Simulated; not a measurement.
**Molecular dynamics of K5Ce2As4O16, charge -1**

Input file:

```yaml
accuracy: low
crystal:
  lattice:
    - [7.911435, 0.0, 0.0]
    - [0.0, 6.083716, 0.0]
    - [-0.290388, 0.0, 10.229276]
  atoms:
    - { symbol: K, position: [0.14989451, 0.75959558, 0.41132905] }
    - { symbol: K, position: [0.86091994, 0.26323817, 0.56912659] }
    - { symbol: K, position: [0.670584, 0.75775537, 0.10008213] }
    - { symbol: K, position: [0.29882558, 0.26635446, 0.93456864] }
    - { symbol: K, position: [0.97668648, 0.78891646, 0.80549441] }
    - { symbol: Ce, position: [0.50093018, 0.73278107, 0.70872807] }
    - { symbol: Ce, position: [0.49078819, 0.26392479, 0.28118729] }
    - { symbol: As, position: [0.68547944, 0.7513651, 0.42302794] }
    - { symbol: As, position: [0.30623084, 0.20803597, 0.56713205] }
    - { symbol: As, position: [0.26647308, 0.7765622, 0.10255534] }
    - { symbol: As, position: [0.75757778, 0.25016371, 0.9114957] }
    - { symbol: O, position: [0.28400183, 0.77396262, 0.93126531] }
    - { symbol: O, position: [0.68702057, 0.23510914, 0.06062286] }
    - { symbol: O, position: [0.70581619, 0.9755422, 0.34013977] }
    - { symbol: O, position: [0.25086251, -0.0397535, 0.63815341] }
    - { symbol: O, position: [0.25972423, 0.43460533, 0.67916845] }
    - { symbol: O, position: [0.75014591, 0.52517302, 0.33021028] }
    - { symbol: O, position: [0.80084656, 0.75532348, 0.57073906] }
    - { symbol: O, position: [0.22454073, 0.23829107, 0.40569792] }
    - { symbol: O, position: [0.07407826, 0.79235631, 0.15281227] }
    - { symbol: O, position: [0.95425382, 0.29388386, 0.88082023] }
    - { symbol: O, position: [0.39481869, 0.96586572, 0.1751637] }
    - { symbol: O, position: [0.66815807, 0.02450927, 0.82736107] }
    - { symbol: O, position: [0.65504875, 0.49724091, 0.85233813] }
    - { symbol: O, position: [0.36401277, 0.52680664, 0.15540101] }
    - { symbol: O, position: [0.49309967, 0.69296089, 0.48071625] }
    - { symbol: O, position: [0.52366239, 0.19211381, 0.54763327] }
total_charge: -1
basis:
  ecutwfc: 420.0
kpoints:
  mp_grid: { grid: [1, 2, 1] }
hamiltonian:
  xc: pbe
scf:
  occupations: { method: fermi_dirac, width: 0.05 }
  lower_state_search: "off"
md:
  timestep: 1
  n_steps: 50
  ensemble: nve
  temperature: 1120.0
  initial_velocities: maxwell_boltzmann
  seed: 425230
```

Launched with:

```bash
$ dft run input.yaml --threads 1 --pin off --max-ram 3072MiB --backend cpu --events-out ev --progress --plain --runs-dir out
```

It goes on from the last frame of an earlier run, with new velocities.

Output, in part (one step line in 2):

```
md step     0: t =     0.00 fs  T =  1120.0 K  F+E_penalty+E_count = -49348.62227449 eV  E_kin = 3.764051 eV  conserved = -49344.85822332 eV  (30 SCF iters)
md step     2: t =     2.00 fs  T =  1088.9 K  F+E_penalty+E_count = -49348.51712537 eV  E_kin = 3.659507 eV  conserved = -49344.85761817 eV  (17 SCF iters)
md step     4: t =     4.00 fs  T =  1037.9 K  F+E_penalty+E_count = -49348.34469731 eV  E_kin = 3.488100 eV  conserved = -49344.85659756 eV  (17 SCF iters)
md step     6: t =     6.00 fs  T =   983.5 K  F+E_penalty+E_count = -49348.16092548 eV  E_kin = 3.305156 eV  conserved = -49344.85576963 eV  (7 SCF iters)
md step     8: t =     8.00 fs  T =   938.8 K  F+E_penalty+E_count = -49348.01053080 eV  E_kin = 3.154934 eV  conserved = -49344.85559720 eV  (9 SCF iters)
md step    10: t =    10.00 fs  T =   906.1 K  F+E_penalty+E_count = -49347.90095601 eV  E_kin = 3.045028 eV  conserved = -49344.85592781 eV  (22 SCF iters)
md step    12: t =    12.00 fs  T =   878.8 K  F+E_penalty+E_count = -49347.80975629 eV  E_kin = 2.953448 eV  conserved = -49344.85630870 eV  (9 SCF iters)
md step    14: t =    14.00 fs  T =   849.3 K  F+E_penalty+E_count = -49347.71060915 eV  E_kin = 2.854171 eV  conserved = -49344.85643848 eV  (9 SCF iters)
md step    16: t =    16.00 fs  T =   814.2 K  F+E_penalty+E_count = -49347.59270867 eV  E_kin = 2.736464 eV  conserved = -49344.85624441 eV  (11 SCF iters)
md step    18: t =    18.00 fs  T =   776.5 K  F+E_penalty+E_count = -49347.46541325 eV  E_kin = 2.609551 eV  conserved = -49344.85586196 eV  (8 SCF iters)
md step    20: t =    20.00 fs  T =   742.5 K  F+E_penalty+E_count = -49347.35084229 eV  E_kin = 2.495375 eV  conserved = -49344.85546711 eV  (18 SCF iters)
md step    22: t =    22.00 fs  T =   719.5 K  F+E_penalty+E_count = -49347.27318604 eV  E_kin = 2.417974 eV  conserved = -49344.85521220 eV  (8 SCF iters)
md step    24: t =    24.00 fs  T =   712.3 K  F+E_penalty+E_count = -49347.24896097 eV  E_kin = 2.393709 eV  conserved = -49344.85525215 eV  (7 SCF iters)
md step    26: t =    26.00 fs  T =   720.6 K  F+E_penalty+E_count = -49347.27738047 eV  E_kin = 2.421646 eV  conserved = -49344.85573492 eV  (8 SCF iters)
md step    28: t =    28.00 fs  T =   736.7 K  F+E_penalty+E_count = -49347.33259172 eV  E_kin = 2.475930 eV  conserved = -49344.85666128 eV  (10 SCF iters)
md step    30: t =    30.00 fs  T =   746.2 K  F+E_penalty+E_count = -49347.36553510 eV  E_kin = 2.507812 eV  conserved = -49344.85772328 eV  (22 SCF iters)
md step    32: t =    32.00 fs  T =   733.6 K  F+E_penalty+E_count = -49347.32385839 eV  E_kin = 2.465565 eV  conserved = -49344.85829295 eV  (10 SCF iters)
md step    34: t =    34.00 fs  T =   693.6 K  F+E_penalty+E_count = -49347.18875342 eV  E_kin = 2.331010 eV  conserved = -49344.85774347 eV  (8 SCF iters)
md step    36: t =    36.00 fs  T =   640.2 K  F+E_penalty+E_count = -49347.00786817 eV  E_kin = 2.151684 eV  conserved = -49344.85618371 eV  (9 SCF iters)
md step    38: t =    38.00 fs  T =   603.3 K  F+E_penalty+E_count = -49346.88254502 eV  E_kin = 2.027637 eV  conserved = -49344.85490818 eV  (10 SCF iters)
md step    40: t =    40.00 fs  T =   606.3 K  F+E_penalty+E_count = -49346.89275046 eV  E_kin = 2.037688 eV  conserved = -49344.85506245 eV  (20 SCF iters)
md step    42: t =    42.00 fs  T =   648.0 K  F+E_penalty+E_count = -49347.03392908 eV  E_kin = 2.177793 eV  conserved = -49344.85613642 eV  (7 SCF iters)
md step    44: t =    44.00 fs  T =   709.2 K  F+E_penalty+E_count = -49347.24065817 eV  E_kin = 2.383484 eV  conserved = -49344.85717462 eV  (7 SCF iters)
md step    46: t =    46.00 fs  T =   768.2 K  F+E_penalty+E_count = -49347.43985390 eV  E_kin = 2.581796 eV  conserved = -49344.85805812 eV  (8 SCF iters)
md step    48: t =    48.00 fs  T =   805.7 K  F+E_penalty+E_count = -49347.56638739 eV  E_kin = 2.707637 eV  conserved = -49344.85875017 eV  (7 SCF iters)
md step    50: t =    50.00 fs  T =   807.2 K  F+E_penalty+E_count = -49347.57146613 eV  E_kin = 2.712719 eV  conserved = -49344.85874695 eV  (18 SCF iters)
```

The run went to its last step. The conserved energy stayed within 0.13 meV per atom of its start (net change -0.019 meV per atom), so the integration is sound. A run of 0.05 ps of so small a system gives no equilibrium averages. Limits of this set-up: coarse k mesh, magnetic elements without spin, low accuracy level, charged cell in a uniform background, uncorrected.

Mean squared displacements from the first frame to the last, about the centre of mass: K 0.15 Å², Ce 0.04 Å², As 0.02 Å², O 0.07 Å².

Last frame:

```xyz
27
Lattice="7.9114 0.0000 0.0000 0.0000 6.0837 0.0000 -0.2904 0.0000 10.2293" Properties=species:S:1:pos:R:3
K 0.600 4.432 4.479
K 6.592 1.419 5.764
K 5.004 4.574 0.780
K 2.153 2.008 9.512
K 7.746 4.636 8.260
Ce 3.795 4.422 7.394
Ce 3.975 1.698 2.987
As 5.402 4.601 4.217
As 2.240 1.127 5.841
As 1.932 4.725 1.032
As 5.656 1.573 9.258
O 2.112 4.761 9.496
O 5.332 1.486 0.556
O 5.471 6.081 3.474
O 1.588 -0.270 6.575
O 1.820 2.676 6.777
O 5.948 3.336 3.183
O 6.416 4.801 5.684
O 1.714 1.322 4.138
O 0.374 4.862 1.426
O 7.253 1.971 8.924
O 2.844 6.072 1.576
O 5.372 0.075 8.427
O 4.715 2.886 8.510
O 2.704 3.241 1.577
O 3.976 3.958 4.705
O 3.984 0.934 5.719
```

Time of the run: 8.8 min on 1 thread of Arm Neoverse V2 (shared host), peak memory 0.91 GiB.
